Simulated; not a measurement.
# SiO2: lattice vibrations and screening, part 3 of 3

The task, for SiO2: tighten the relaxation for response calculations, get the zone-centre modes and read the electric field gradients at the nuclei.

DFT LDA, scalar-relativistic, plane waves, PAW. Earlier steps stand in the parts before.

## 4. Field gradients

The input, input.yaml:

```yaml
crystal:
  lattice:
    - [0.0, 4.6986710264, 7.3419730999]
    - [2.3471506475, 0.0, 7.3419730999]
    - [2.3471506475, 4.6986710264, 0.0]
  atoms:
    - { symbol: Si, position: [0.5630813198, 0.5630813198, 0.9369186802] }
    - { symbol: Si, position: [0.3130813198, 0.3130813198, 0.6869186802] }
    - { symbol: Si, position: [0.6869186802, 0.6869186802, 0.3130813198] }
    - { symbol: Si, position: [0.9369186802, 0.9369186802, 0.5630813198] }
    - { symbol: O, position: [0.625, 0.125, 0.625] }
    - { symbol: O, position: [0.625, 0.625, 0.125] }
    - { symbol: O, position: [0.625, 0.625, 0.625] }
    - { symbol: O, position: [0.125, 0.625, 0.625] }
    - { symbol: O, position: [0.1856413953, 0.8143586047, 0.1856413953] }
    - { symbol: O, position: [0.8143586047, 0.1856413953, 0.8143586047] }
    - { symbol: O, position: [0.4356413953, 0.0643586047, 0.4356413953] }
    - { symbol: O, position: [0.0643586047, 0.4356413953, 0.0643586047] }
basis:
  ecutwfc: 420
kpoints:
  mp_grid: { grid: [6, 6, 6] }
hamiltonian:
  xc: lda
scf:
  occupations: { method: fixed }
output:
  forces: true
  stress: true
  eigenvalues: true
  efg: {}
checkpoint:
  read: start.run
  write: ck
  compress: false
  write_wavefunctions: false
  write_every: 100000
```

Started as:

```bash
dft run input.yaml --threads 4 --pin off --max-ram 12288MiB --backend cpu --events-out ev --progress --plain --runs-dir out
```

The program printed:

```text
Warning: RAYON_NUM_THREADS=4 ignored (pool sized by the plan → 4); use --threads N
Engine: dft, x86_64-unknown-linux-gnu
Pseudopotentials: kind: paw
Pseudopotential: Si, paw, valence charge 4, recommended cutoff 420 eV (normal), Si.paw
Pseudopotential: O, paw, valence charge 6, recommended cutoff 420 eV (normal), O.paw
Functional definition: SPW92
  exchange = slater_x
  correlation = pw_c
Crystal: 12 atoms, lattice volume = 161.942 Å³
Basis set: ecut = 420 eV, 3161 PW (Γ)
Bands: 44, of which v1, the nominal top of the filled ones, is band 32 counted from 1 (31 counted from 0)
Symmetry: 8 space group operations
Space group: Fddd (ITA 70), of the structure as read, at distance tolerance 5.5e-5 Å
k-points: 46 of 216
Non-local potential: Si, projectors of the file, l = 0: 2, l = 1: 2, l = 2: 2
Non-local potential: O, projectors of the file, l = 0: 2, l = 1: 2, l = 2: 1
PAW form: soft (Blöchl's): semilocal exchange-correlation on the pseudo side does not see the compensation charge
PAW frozen core: Si, regenerated for the run's functional, and the local potential with it (the file was generated under x = pbe(κ = 0.804, μ = 0.2195149727645171), c = pbe(β = 0.06672455060314922))
PAW frozen core: O, regenerated for the run's functional, and the local potential with it (the file was generated under x = pbe(κ = 0.804, μ = 0.2195149727645171), c = pbe(β = 0.06672455060314922))
PAW one-centre angular grid: Si, 110 points (default); XC on 64 Gauss nodes
PAW one-centre angular grid: O, 110 points (default); XC on 64 Gauss nodes
Initial density: read from a saved state, or passed on in memory by an earlier SCF of this step, an earlier step, the calling program or the single point that the run made first
Initial wavefunctions: pseudopotential atomic-orbital guess
Functional: x = slater, c = lda
iter 1 solved again at ethr=4.21e-8 eV; its pass at ethr=3.10e-3 eV (dr2=2.69e-5 eV) is discarded
SCF iter   1: F=—  HF=-6890.673504 eV  |F-HF|=—  |Δ(HF+E_count)|=         —  Δρ=3.70e-7  dr2=9.07e-11  ethr=4.21e-8  ⟨swp⟩=3.5  Hψ=14153  notcnv=0  defer=460
eigensolver tolerance schedule: the retry pair's looser diagonalisation over-reported the residual by 296921.24 of it (diagonalisation noise at an unbounded share of the residual, at the tolerance the schedule requests for it); recorded, not acted on — ethr = c·dr2/N_el stays at c = 1.0e-1
preconditioner: auto → Resta (q_TF=auto, 2.337 Å⁻¹)  ε∞=3.0  [insulator: Δε(μ)=5.599 eV  Ē_g=16.630 eV  n_scr=30 (ndim 8)  ℏωp=23.3 eV  f_vac=0.172  ε∞_Penn≈3.0]
SCF iter   2: F=-6890.673504 eV  HF=-6890.673504 eV  |F-HF|=2.27e-11  |Δ(HF+E_count)|=   2.03e-9  Δρ=1.75e-7  dr2=2.63e-11  ethr=1.00e-12  ⟨swp⟩=15.6  Hψ=12847  notcnv=0
SCF 1 converged in 2 iterations: F = -6890.673504 eV  dr2 = 2.63e-11
SCF converged after 2 iterations
Free energy (F): -6890.673504 eV
Harris-Foulkes:  -6890.673504 eV  (|F-HF|=2.27e-11)
Internal energy: -6890.673504 eV  (E = F + TS)
E sigma→0 (E₀):  -6890.673504 eV
Fermi energy:    1.558306 eV
--- Per-component energies (eV) ---
  E_band       = -338.755304
  E_kinetic    = 1603.817039
  E_local      = -4249.249356  (includes V_loc(G=0)·N_el)
  E_nonlocal   = 502.567633
  E_hartree    = 1531.304548
  E_xc         = -803.054206
  E_vxc        = -939.758056  (∫ρ·V_xc dr)
  E_paw        = -3132.866605  (= ΣΔE_a)
  E_vpaw       = -318.763073  (= ΣTr[D̂ρ^β])
  E_aug_tail   = 0.021342  (compensation charges beyond the density's cutoff)
  E_ewald      = -2344.326594
  E_core_change = 1.112695  (= ΣΔE_core)
  E_smearing   = -0.000000  (= −TS)
  E_closure    = -0.000000  (closes the sum)
  Σ components = -6890.673504   (vs F -6890.673504, Δ=0.00e0)
--- Forces (eV/Å), atoms counted from 1 ---
  atom   1  Si    -0.00000000    -0.00000000    -0.00017154
  atom   2  Si     0.00000000     0.00000000    -0.00017154
  atom   3  Si     0.00000000     0.00000000     0.00017154
  atom   4  Si    -0.00000000     0.00000000     0.00017154
  atom   5  O      0.00000000     0.00000000     0.00000000
  atom   6  O      0.00000000     0.00000000     0.00000000
  atom   7  O      0.00000000     0.00000000     0.00000000
  atom   8  O      0.00000000     0.00000000     0.00000000
  atom   9  O      0.00000000    -0.00006234     0.00000000
  atom  10  O     -0.00000000     0.00006234     0.00000000
  atom  11  O      0.00000000    -0.00006234     0.00000000
  atom  12  O     -0.00000000     0.00006234     0.00000000
  max |Σ_I F_I| component: 5.47e-20 eV/Å
--- Stress (GPa, compression-positive) ---
       -0.007314       0.000000      -0.000000
        0.000000      -0.003195      -0.000000
       -0.000000      -0.000000       0.000934
  P = ⅓ Tr σ = -0.0032 GPa (-0.032 kbar)
--- PAW observables at the nuclei: V_zz in 10²¹ V/m², potentials from the cell's mean, atoms counted from 1 ---
  atom   1  Si V_zz =    +0.699422   η = 0.7301   by run symmetry: allowed
            electrostatic potential = -1354.588212 V   contact ρ = none
  atom   2  Si V_zz =    +0.699422   η = 0.7301   by run symmetry: allowed
            electrostatic potential = -1354.588212 V   contact ρ = none
  atom   3  Si V_zz =    +0.699422   η = 0.7301   by run symmetry: allowed
            electrostatic potential = -1354.588212 V   contact ρ = none
  atom   4  Si V_zz =    +0.699422   η = 0.7301   by run symmetry: allowed
            electrostatic potential = -1354.588212 V   contact ρ = none
  atom   5  O  V_zz =    +9.771419   η = 0.0557   by run symmetry: allowed
            electrostatic potential = -618.129265 V   contact ρ = none
  atom   6  O  V_zz =    +9.771419   η = 0.0557   by run symmetry: allowed
            electrostatic potential = -618.129265 V   contact ρ = none
  atom   7  O  V_zz =    +9.771419   η = 0.0557   by run symmetry: allowed
            electrostatic potential = -618.129265 V   contact ρ = none
  atom   8  O  V_zz =    +9.771419   η = 0.0557   by run symmetry: allowed
            electrostatic potential = -618.129265 V   contact ρ = none
  atom   9  O  V_zz =    +8.377909   η = 0.2869   by run symmetry: allowed
            electrostatic potential = -618.273312 V   contact ρ = none
  atom  10  O  V_zz =    +8.377909   η = 0.2869   by run symmetry: allowed
            electrostatic potential = -618.273312 V   contact ρ = none
  atom  11  O  V_zz =    +8.377909   η = 0.2869   by run symmetry: allowed
            electrostatic potential = -618.273312 V   contact ρ = none
  atom  12  O  V_zz =    +8.377909   η = 0.2869   by run symmetry: allowed
            electrostatic potential = -618.273312 V   contact ρ = none
--- Band table (eV; the first three rows and the last of 46) ---
  k-point 0: bands = ["-17.6639", "-16.6930", "-16.6926", "-15.5460", "-15.5004", "-15.4064", "-15.3864", "-15.3776", "-8.1078", "-6.2533", "-5.3249", "-4.4036", "-4.2640", "-3.8538", "-3.6035", "-3.4007", "-1.6455", "-1.1441", "-1.1328", "-1.0960", "-0.8807", "-0.6510", "-0.5802", "-0.2357", "-0.1922", "-0.0785", "0.3718", "0.7636", "0.9436", "1.1233", "1.5382", "1.5583", "7.1576", "9.6990", "9.7072", "10.1106", "10.1616", "11.2146", "11.5839", "11.8544", "12.6199", "13.1404", "13.2181", "13.8211"]
  k-point 1: bands = ["-17.5687", "-16.8089", "-16.5465", "-15.6390", "-15.5198", "-15.4439", "-15.4140", "-15.4053", "-7.8567", "-6.3777", "-5.4192", "-4.3366", "-4.0811", "-3.8567", "-3.6963", "-3.4371", "-1.6787", "-1.4799", "-1.0892", "-1.0474", "-0.7230", "-0.5493", "-0.4479", "-0.3262", "-0.2308", "-0.1498", "0.4973", "0.7542", "0.8680", "1.1317", "1.4131", "1.4796", "7.6126", "9.9398", "10.0363", "10.1453", "10.4770", "11.1491", "11.5482", "12.0152", "12.1298", "12.6889", "12.8619", "13.3361"]
  k-point 2: bands = ["-17.3214", "-16.8451", "-16.4825", "-15.9595", "-15.5342", "-15.4733", "-15.4559", "-15.4230", "-7.3556", "-6.4617", "-5.6041", "-4.3967", "-4.1355", "-3.7329", "-3.6085", "-3.4430", "-1.7347", "-1.6762", "-1.1692", "-0.9799", "-0.8915", "-0.6603", "-0.3917", "-0.2765", "-0.1705", "0.2433", "0.4738", "0.6462", "0.8320", "1.1533", "1.2731", "1.3093", "8.6775", "10.3602", "10.4977", "10.6995", "10.8178", "11.0879", "11.4496", "11.6131", "11.8984", "12.1996", "12.8204", "13.1810"]
  k-point 45: bands = ["-17.3997", "-17.3997", "-15.8360", "-15.8360", "-15.5237", "-15.5237", "-15.3816", "-15.3816", "-7.4220", "-7.4220", "-4.3306", "-4.3306", "-4.2478", "-4.2478", "-3.6471", "-3.6471", "-1.4308", "-1.4308", "-0.8401", "-0.8401", "-0.7321", "-0.7321", "-0.5514", "-0.5514", "-0.2310", "-0.2310", "0.7598", "0.7598", "0.9260", "0.9260", "1.4050", "1.4050", "8.3075", "8.3075", "10.1624", "10.1624", "10.6675", "10.6675", "11.6280", "11.6280", "12.4652", "12.4652", "13.6157", "13.6157"]
```

Wall time 2.5 s (4 threads of Intel Xeon 6975P-C (Granite Rapids), shared host); peak memory 0.67 GiB.

Field gradients at the distinct sites:

```
atom  V_zz (10²¹ V/m²)     η
 Si1             0.699  0.73
  O5              9.77  0.06
  O9              8.38  0.29
```

## 5. What came out

The summary covers parts 1 to 3.

| quantity | value |
| --- | --- |
| optical modes at Γ (without the LO field) | 48i to 1264 cm⁻¹ |
| ε∞, principal values | 2.35, 2.40, 2.40 |
| mean Born charges | Si +3.40, O -1.75 to -1.65 e |
| largest V_zz, in size | 9.77 ×10²¹ V/m² at O |

**Reading.** 2 of the 33 optical modes at Γ are imaginary, down to 48i cm⁻¹: the structure is a saddle point and would distort without enlarging its cell. ε∞ is 2.35, 2.40, 2.40; with unstable modes no static constant is defined. O5 feels the strongest gradient, 9.77 ×10²¹ V/m². η reaches 0.73, at a site without such an axis as would force it to zero.
